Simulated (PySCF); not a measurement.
# Ra at other levels of theory, part 3 of 4

PySCF 2.14.0; each run moves one setting of the base script, with the edits that it forces. The steps go on from the part before.

### 5 Blyp (UKS)

Run 3 changes functional: none (Hartree–Fock) → blyp; SCF type: UHF → UKS; step after the SCF: mp2 → analyze.

Contents of input.py:

```python
from pyscf import gto, dft

mol = gto.M(
    atom='Ra 0 0 0',
    basis='jorge-dzp-dkh',
    charge=0,
    spin=0,
    verbose=4,
)
mf = dft.UKS(mol, xc='blyp')
mf = mf.sfx2c1e()
mf.kernel()
mf.analyze()
print('orbital energies (hartree):', [e[max(0, n-3):n+3].round(4) for e, n in zip(mf.mo_energy, mol.nelec)])
```

Run with:

```console
> python input.py
```

Output:

```text
PySCF version 2.14.0

[INPUT] verbose = 4
[INPUT] num. atoms = 1
[INPUT] num. electrons = 88
[INPUT] charge = 0
[INPUT] spin (= nelec alpha-beta = 2S) = 0
[INPUT] symmetry False subgroup None
[INPUT] Mole.unit = angstrom
[INPUT] Symbol           X                Y                Z      unit          X                Y                Z       unit  Magmom
[INPUT]  1 Ra     0.000000000000   0.000000000000   0.000000000000 AA    0.000000000000   0.000000000000   0.000000000000 Bohr   0.0

nuclear repulsion = 0
number of shells = 20
number of NR pGTOs = 143
number of NR cGTOs = 54
basis = jorge-dzp-dkh
ecp = {}

******** <class 'pyscf.x2c.sfx2c1e.sfX2C1eUKS'> ********
method = sfX2C1eUKS
initial guess = minao
damping factor = 0
level_shift factor = 0
DIIS = <class 'pyscf.scf.diis.CDIIS'>
diis_start_cycle = 1
diis_space = 8
diis_damp = 0
SCF conv_tol = 1e-09
SCF conv_tol_grad = None
SCF max_cycles = 50
direct_scf = True
direct_scf_tol = 1e-13
number electrons alpha = 44  beta = 44
XC library pyscf.dft.libxc version 7.0.0
    S. Lehtola, C. Steigemann, M. J.T. Oliveira, and M. A.L. Marques.,  SoftwareX 7, 1–5 (2018)
XC functionals = blyp
    A. D. Becke.,  Phys. Rev. A 38, 3098 (1988)
    C. Lee, W. Yang, and R. G. Parr.,  Phys. Rev. B 37, 785 (1988)
    B. Miehlich, A. Savin, H. Stoll, and H. Preuss.,  Chem. Phys. Lett. 157, 200 (1989)
radial grids:
    Treutler-Ahlrichs [JCP 102, 346 (1995); DOI:10.1063/1.469408] (M4) radial grids

becke partition: Becke, JCP 88, 2547 (1988); DOI:10.1063/1.454033
pruning grids: <function nwchem_prune>
grids dens level: 3
symmetrized grids: False
atomic radii adjust function: <function treutler_atomic_radii_adjust>
small_rho_cutoff = 0

******** <class 'pyscf.x2c.sfx2c1e.SpinFreeX2CHelper'> ********
approx = 1e
xuncontract = 1
Set gradient conv threshold to 3.16228e-05
tot grids = 24984
init E= -24963.7041075626
[... the frontier-level lines of each cycle are left out ...]
cycle= 1 E= -24969.4823335864  delta_E= -5.78  |g|= 0.439  |ddm|= 1.97
cycle= 2 E= -24969.4933248796  delta_E= -0.011  |g|= 0.0918  |ddm|= 2.48
cycle= 3 E= -24969.4973911443  delta_E= -0.00407  |g|= 0.0354  |ddm|= 1.11
cycle= 4 E= -24969.4981287892  delta_E= -0.000738  |g|= 0.000167  |ddm|= 0.327
cycle= 5 E= -24969.498128809  delta_E= -1.97e-08  |g|= 1.6e-06  |ddm|= 0.00198
cycle= 6 E= -24969.498128809  delta_E= -3.64e-12  |g|= 1.77e-09  |ddm|= 2.94e-05
Extra cycle  E= -24969.498128809  delta_E= -1.82e-11  |g|= 9.93e-11  |ddm|= 2.44e-08
converged SCF energy = -24969.498128809  <S^2> = 7.1054274e-15  2S+1 = 1
**** SCF Summaries ****
Total Energy =                      -24969.498128808991169
Nuclear Repulsion Energy =               0.000000000000000
One-electron Energy =               -33935.162458723003510
Two-electron Energy =                 8965.664329914014161
Two-electron Coulomb Energy =         9413.644450797921309
DFT Exchange-Correlation Energy =     -447.980120883906693
**** MO energy ****
                             alpha | beta                alpha | beta
MO #1   energy= -3815.27919764451  | -3815.27919764451  occ= 1 | 1
MO #2   energy= -700.932259807333  | -700.932259807335  occ= 1 | 1
MO #3   energy= -595.63410845092   | -595.63410845092   occ= 1 | 1
MO #4   energy= -595.634108450918  | -595.634108450919  occ= 1 | 1
MO #5   energy= -595.634108450912  | -595.634108450912  occ= 1 | 1
MO #6   energy= -174.25907928198   | -174.259079281981  occ= 1 | 1
MO #7   energy= -144.032925379896  | -144.032925379896  occ= 1 | 1
MO #8   energy= -144.032925379885  | -144.032925379885  occ= 1 | 1
MO #9   energy= -144.032925379864  | -144.032925379864  occ= 1 | 1
MO #10  energy= -114.921227544517  | -114.921227544517  occ= 1 | 1
MO #11  energy= -114.921227544511  | -114.921227544511  occ= 1 | 1
MO #12  energy= -114.921227544509  | -114.921227544509  occ= 1 | 1
MO #13  energy= -114.921227544505  | -114.921227544505  occ= 1 | 1
MO #14  energy= -114.921227544488  | -114.921227544488  occ= 1 | 1
MO #15  energy= -42.7685606252876  | -42.7685606252885  occ= 1 | 1
MO #16  energy= -32.7671776614558  | -32.767177661456   occ= 1 | 1
MO #17  energy= -32.7671776614435  | -32.7671776614432  occ= 1 | 1
MO #18  energy= -32.7671776614301  | -32.7671776614304  occ= 1 | 1
MO #19  energy= -21.5077566912734  | -21.5077566912732  occ= 1 | 1
MO #20  energy= -21.5077566912613  | -21.5077566912611  occ= 1 | 1
MO #21  energy= -21.5077566912529  | -21.5077566912528  occ= 1 | 1
MO #22  energy= -21.5077566912517  | -21.5077566912515  occ= 1 | 1
MO #23  energy= -21.5077566912442  | -21.5077566912439  occ= 1 | 1
MO #24  energy= -10.1576841624801  | -10.15768416248    occ= 1 | 1
MO #25  energy= -10.1576841624309  | -10.1576841624311  occ= 1 | 1
MO #26  energy= -10.1576841624264  | -10.1576841624267  occ= 1 | 1
MO #27  energy= -10.1576841624206  | -10.1576841624207  occ= 1 | 1
MO #28  energy= -10.1576841624182  | -10.1576841624182  occ= 1 | 1
MO #29  energy= -10.1576841624145  | -10.1576841624146  occ= 1 | 1
MO #30  energy= -10.1576841623843  | -10.1576841623845  occ= 1 | 1
MO #31  energy= -8.70878753743787  | -8.70878753743813  occ= 1 | 1
MO #32  energy= -5.96417661676778  | -5.96417661676783  occ= 1 | 1
MO #33  energy= -5.96417661671251  | -5.96417661671248  occ= 1 | 1
MO #34  energy= -5.96417661670466  | -5.96417661670468  occ= 1 | 1
MO #35  energy= -2.50711509967477  | -2.50711509967489  occ= 1 | 1
MO #36  energy= -2.50711509967105  | -2.50711509967117  occ= 1 | 1
MO #37  energy= -2.50711509966802  | -2.50711509966838  occ= 1 | 1
MO #38  energy= -2.50711509965627  | -2.50711509965616  occ= 1 | 1
MO #39  energy= -2.5071150996509   | -2.5071150996509   occ= 1 | 1
MO #40  energy= -1.18991469033931  | -1.18991469033942  occ= 1 | 1
MO #41  energy= -0.633496534209146 | -0.633496534209232 occ= 1 | 1
MO #42  energy= -0.63349653419985  | -0.633496534199907 occ= 1 | 1
MO #43  energy= -0.633496534182161 | -0.633496534182098 occ= 1 | 1
MO #44  energy= -0.115230218118602 | -0.115230218118711 occ= 1 | 1
MO #45  energy= 0.00331309945272401 | 0.00331309945302957 occ= 0 | 0
MO #46  energy= 0.00331309945820574 | 0.00331309945895366 occ= 0 | 0
MO #47  energy= 0.00331309946559928 | 0.00331309946551681 occ= 0 | 0
MO #48  energy= 0.00331309946825673 | 0.0033130994681934 occ= 0 | 0
MO #49  energy= 0.00331309946912917 | 0.00331309946923052 occ= 0 | 0
MO #50  energy= 0.28869315491232   | 0.288693154912256  occ= 0 | 0
MO #51  energy= 0.364469432631563  | 0.364469432631081  occ= 0 | 0
MO #52  energy= 0.364469432649257  | 0.364469432649637  occ= 0 | 0
MO #53  energy= 0.364469432660158  | 0.364469432660208  occ= 0 | 0
MO #54  energy= 3240.69744539276   | 3240.69744539276   occ= 0 | 0

To work with the spin densities directly, `use mulliken_meta_spin()` only printing them here.

 ** Mulliken spin pop alpha/beta on meta-lowdin orthogonal AOs **
 ** Mulliken Spin Density (per AO)  **
spin_pop of  0 Ra 1s       -0.00000
spin_pop of  0 Ra 2s        0.00000
spin_pop of  0 Ra 3s        0.00000
spin_pop of  0 Ra 4s       -0.00000
spin_pop of  0 Ra 5s        0.00000
spin_pop of  0 Ra 6s       -0.00000
spin_pop of  0 Ra 7s        0.00000
spin_pop of  0 Ra 8s       -0.00000
spin_pop of  0 Ra 9s       -0.00000
spin_pop of  0 Ra 2px      -0.00000
spin_pop of  0 Ra 2py       0.00000
spin_pop of  0 Ra 2pz       0.00000
spin_pop of  0 Ra 3px       0.00000
spin_pop of  0 Ra 3py       0.00000
spin_pop of  0 Ra 3pz       0.00000
spin_pop of  0 Ra 4px       0.00000
spin_pop of  0 Ra 4py      -0.00000
spin_pop of  0 Ra 4pz      -0.00000
spin_pop of  0 Ra 5px       0.00000
spin_pop of  0 Ra 5py       0.00000
spin_pop of  0 Ra 5pz      -0.00000
spin_pop of  0 Ra 6px      -0.00000
spin_pop of  0 Ra 6py      -0.00000
spin_pop of  0 Ra 6pz       0.00000
spin_pop of  0 Ra 7px       0.00000
spin_pop of  0 Ra 7py       0.00000
spin_pop of  0 Ra 7pz      -0.00000
spin_pop of  0 Ra 3dxy     -0.00000
spin_pop of  0 Ra 3dyz      0.00000
spin_pop of  0 Ra 3dz^2     0.00000
spin_pop of  0 Ra 3dxz      0.00000
spin_pop of  0 Ra 3dx2-y2   -0.00000
spin_pop of  0 Ra 4dxy      0.00000
spin_pop of  0 Ra 4dyz      0.00000
spin_pop of  0 Ra 4dz^2     0.00000
spin_pop of  0 Ra 4dxz     -0.00000
spin_pop of  0 Ra 4dx2-y2   -0.00000
spin_pop of  0 Ra 5dxy      0.00000
spin_pop of  0 Ra 5dyz     -0.00000
spin_pop of  0 Ra 5dz^2     0.00000
spin_pop of  0 Ra 5dxz     -0.00000
spin_pop of  0 Ra 5dx2-y2    0.00000
spin_pop of  0 Ra 6dxy     -0.00000
spin_pop of  0 Ra 6dyz      0.00000
spin_pop of  0 Ra 6dz^2    -0.00000
spin_pop of  0 Ra 6dxz     -0.00000
spin_pop of  0 Ra 6dx2-y2   -0.00000
spin_pop of  0 Ra 4f-3     -0.00000
spin_pop of  0 Ra 4f-2     -0.00000
spin_pop of  0 Ra 4f-1     -0.00000
spin_pop of  0 Ra 4f+0     -0.00000
spin_pop of  0 Ra 4f+1      0.00000
spin_pop of  0 Ra 4f+2     -0.00000
spin_pop of  0 Ra 4f+3      0.00000
 ** Mulliken Spin Density (per atom)  **
spin density of  0 Ra =     -0.00000
 ** Mulliken pop alpha/beta on meta-lowdin orthogonal AOs **
 ** Mulliken pop       alpha | beta **
pop of  0 Ra 1s        1.00000 | 1.00000
pop of  0 Ra 2s        0.99996 | 0.99996
pop of  0 Ra 3s        0.99999 | 0.99999
pop of  0 Ra 4s        1.00000 | 1.00000
pop of  0 Ra 5s        0.99995 | 0.99995
pop of  0 Ra 6s        0.99987 | 0.99987
pop of  0 Ra 7s        0.99953 | 0.99953
pop of  0 Ra 8s        0.00041 | 0.00041
pop of  0 Ra 9s        0.00031 | 0.00031
pop of  0 Ra 2px       1.00000 | 1.00000
pop of  0 Ra 2py       1.00000 | 1.00000
pop of  0 Ra 2pz       1.00000 | 1.00000
pop of  0 Ra 3px       1.00000 | 1.00000
pop of  0 Ra 3py       1.00000 | 1.00000
pop of  0 Ra 3pz       1.00000 | 1.00000
pop of  0 Ra 4px       1.00000 | 1.00000
pop of  0 Ra 4py       1.00000 | 1.00000
pop of  0 Ra 4pz       1.00000 | 1.00000
pop of  0 Ra 5px       1.00000 | 1.00000
pop of  0 Ra 5py       1.00000 | 1.00000
pop of  0 Ra 5pz       1.00000 | 1.00000
pop of  0 Ra 6px       0.99991 | 0.99991
pop of  0 Ra 6py       0.99991 | 0.99991
pop of  0 Ra 6pz       0.99991 | 0.99991
pop of  0 Ra 7px       0.00009 | 0.00009
pop of  0 Ra 7py       0.00009 | 0.00009
pop of  0 Ra 7pz       0.00009 | 0.00009
pop of  0 Ra 3dxy      1.00000 | 1.00000
pop of  0 Ra 3dyz      1.00000 | 1.00000
pop of  0 Ra 3dz^2     1.00000 | 1.00000
pop of  0 Ra 3dxz      1.00000 | 1.00000
pop of  0 Ra 3dx2-y2    1.00000 | 1.00000
pop of  0 Ra 4dxy      1.00000 | 1.00000
pop of  0 Ra 4dyz      1.00000 | 1.00000
pop of  0 Ra 4dz^2     1.00000 | 1.00000
pop of  0 Ra 4dxz      1.00000 | 1.00000
pop of  0 Ra 4dx2-y2    1.00000 | 1.00000
pop of  0 Ra 5dxy      0.99998 | 0.99998
pop of  0 Ra 5dyz      0.99998 | 0.99998
pop of  0 Ra 5dz^2     0.99998 | 0.99998
pop of  0 Ra 5dxz      0.99998 | 0.99998
pop of  0 Ra 5dx2-y2    0.99998 | 0.99998
pop of  0 Ra 6dxy      0.00002 | 0.00002
pop of  0 Ra 6dyz      0.00002 | 0.00002
pop of  0 Ra 6dz^2     0.00002 | 0.00002
pop of  0 Ra 6dxz      0.00002 | 0.00002
pop of  0 Ra 6dx2-y2    0.00002 | 0.00002
pop of  0 Ra 4f-3      1.00000 | 1.00000
pop of  0 Ra 4f-2      1.00000 | 1.00000
pop of  0 Ra 4f-1      1.00000 | 1.00000
pop of  0 Ra 4f+0      1.00000 | 1.00000
pop of  0 Ra 4f+1      1.00000 | 1.00000
pop of  0 Ra 4f+2      1.00000 | 1.00000
pop of  0 Ra 4f+3      1.00000 | 1.00000
In total            44.00000 | 44.00000
 ** Mulliken atomic charges   ( Nelec_alpha | Nelec_beta ) **
charge of  0Ra =      0.00000  (    44.00000     44.00000 )
Dipole moment(X, Y, Z, Debye): -0.00000,  0.00000,  0.00000
orbital energies (hartree): [array([-0.6335, -0.6335, -0.1152,  0.0033,  0.0033,  0.0033]), array([-0.6335, -0.6335, -0.1152,  0.0033,  0.0033,  0.0033])]
```

It took 1.9 s on 1 thread, shared host.

Outcome: E(SCF) = -24969.498129 Eh, 6 cycles.

### 6 RHF

Run 4 changes SCF type: UHF → RHF.

Contents of input.py:

```python
from pyscf import gto, scf, mp

mol = gto.M(
    atom='Ra 0 0 0',
    basis='jorge-dzp-dkh',
    charge=0,
    spin=0,
    verbose=4,
)
mf = scf.RHF(mol)
mf = mf.sfx2c1e()
mf.kernel()
mp.MP2(mf, frozen=34).kernel()
mf.dip_moment()
print('orbital energies (hartree):', mf.mo_energy[..., max(0, mol.nelec[1]-3):mol.nelec[0]+3].round(4))
```

Run with:

```console
> python input.py
```

Output:

```text
PySCF version 2.14.0

[INPUT] verbose = 4
[INPUT] num. atoms = 1
[INPUT] num. electrons = 88
[INPUT] charge = 0
[INPUT] spin (= nelec alpha-beta = 2S) = 0
[INPUT] symmetry False subgroup None
[INPUT] Mole.unit = angstrom
[INPUT] Symbol           X                Y                Z      unit          X                Y                Z       unit  Magmom
[INPUT]  1 Ra     0.000000000000   0.000000000000   0.000000000000 AA    0.000000000000   0.000000000000   0.000000000000 Bohr   0.0

nuclear repulsion = 0
number of shells = 20
number of NR pGTOs = 143
number of NR cGTOs = 54
basis = jorge-dzp-dkh
ecp = {}

******** <class 'pyscf.x2c.sfx2c1e.sfX2C1eRHF'> ********
method = sfX2C1eRHF
initial guess = minao
damping factor = 0
level_shift factor = 0
DIIS = <class 'pyscf.scf.diis.CDIIS'>
diis_start_cycle = 1
diis_space = 8
diis_damp = 0
SCF conv_tol = 1e-09
SCF conv_tol_grad = None
SCF max_cycles = 50
direct_scf = True
direct_scf_tol = 1e-13

******** <class 'pyscf.x2c.sfx2c1e.SpinFreeX2CHelper'> ********
approx = 1e
xuncontract = 1
Set gradient conv threshold to 3.16228e-05
Initial guess from minao.
init E= -24955.6869266247
  HOMO = -0.200326347725976  LUMO = 0.102736167922893  gap/eV = 8.24675
cycle= 1 E= -24961.8185655375  delta_E= -6.13  |g|= 0.264  |ddm|= 1.03
  HOMO = -0.153988254181801  LUMO = 0.176063467595303  gap/eV = 8.98116
cycle= 2 E= -24961.8255334193  delta_E= -0.00697  |g|= 0.026  |ddm|= 1.78
  HOMO = -0.158395654996117  LUMO = 0.16029279918196  gap/eV = 8.67195
cycle= 3 E= -24961.8256865443  delta_E= -0.000153  |g|= 0.00279  |ddm|= 0.0777
  HOMO = -0.158385398500859  LUMO = 0.160173223245806  gap/eV = 8.66842
cycle= 4 E= -24961.8256921034  delta_E= -5.56e-06  |g|= 0.000675  |ddm|= 0.0565
  HOMO = -0.158450217136032  LUMO = 0.159854136338259  gap/eV = 8.66150
cycle= 5 E= -24961.8256924611  delta_E= -3.58e-07  |g|= 1.8e-05  |ddm|= 0.0159
  HOMO = -0.158448407164793  LUMO = 0.159860903410169  gap/eV = 8.66164
cycle= 6 E= -24961.8256924611  delta_E= -3.64e-11  |g|= 3.71e-07  |ddm|= 6.01e-05
  HOMO = -0.158448490747625  LUMO = 0.159860682028911  gap/eV = 8.66163
Extra cycle  E= -24961.8256924611  delta_E= 7.28e-12  |g|= 5.94e-08  |ddm|= 2.53e-06
converged SCF energy = -24961.8256924611

******** <class 'pyscf.mp.mp2.RMP2'> ********
nocc = 10, nmo = 20
frozen orbitals 34
E(RMP2) = -24961.8816526605  E_corr = -0.0559601993993433
E(SCS-RMP2) = -24961.8771377739  E_corr = -0.0514453127798451
E_corr(same-spin) = -0.0181233767300387
E_corr(oppo-spin) = -0.0378368226693046
Dipole moment(X, Y, Z, Debye): -0.00000,  0.00000,  0.00000
orbital energies (hartree): [-0.8333 -0.8333 -0.1584  0.1599  0.1599  0.1599]
```

It took 1.4 s on 1 thread, shared host.

Result: E(SCF) = -24961.825692 Eh (no change), 6 cycles, E(MP2) − E(SCF) = -0.05596 Eh.

(Part 3 of 4 ends here.)
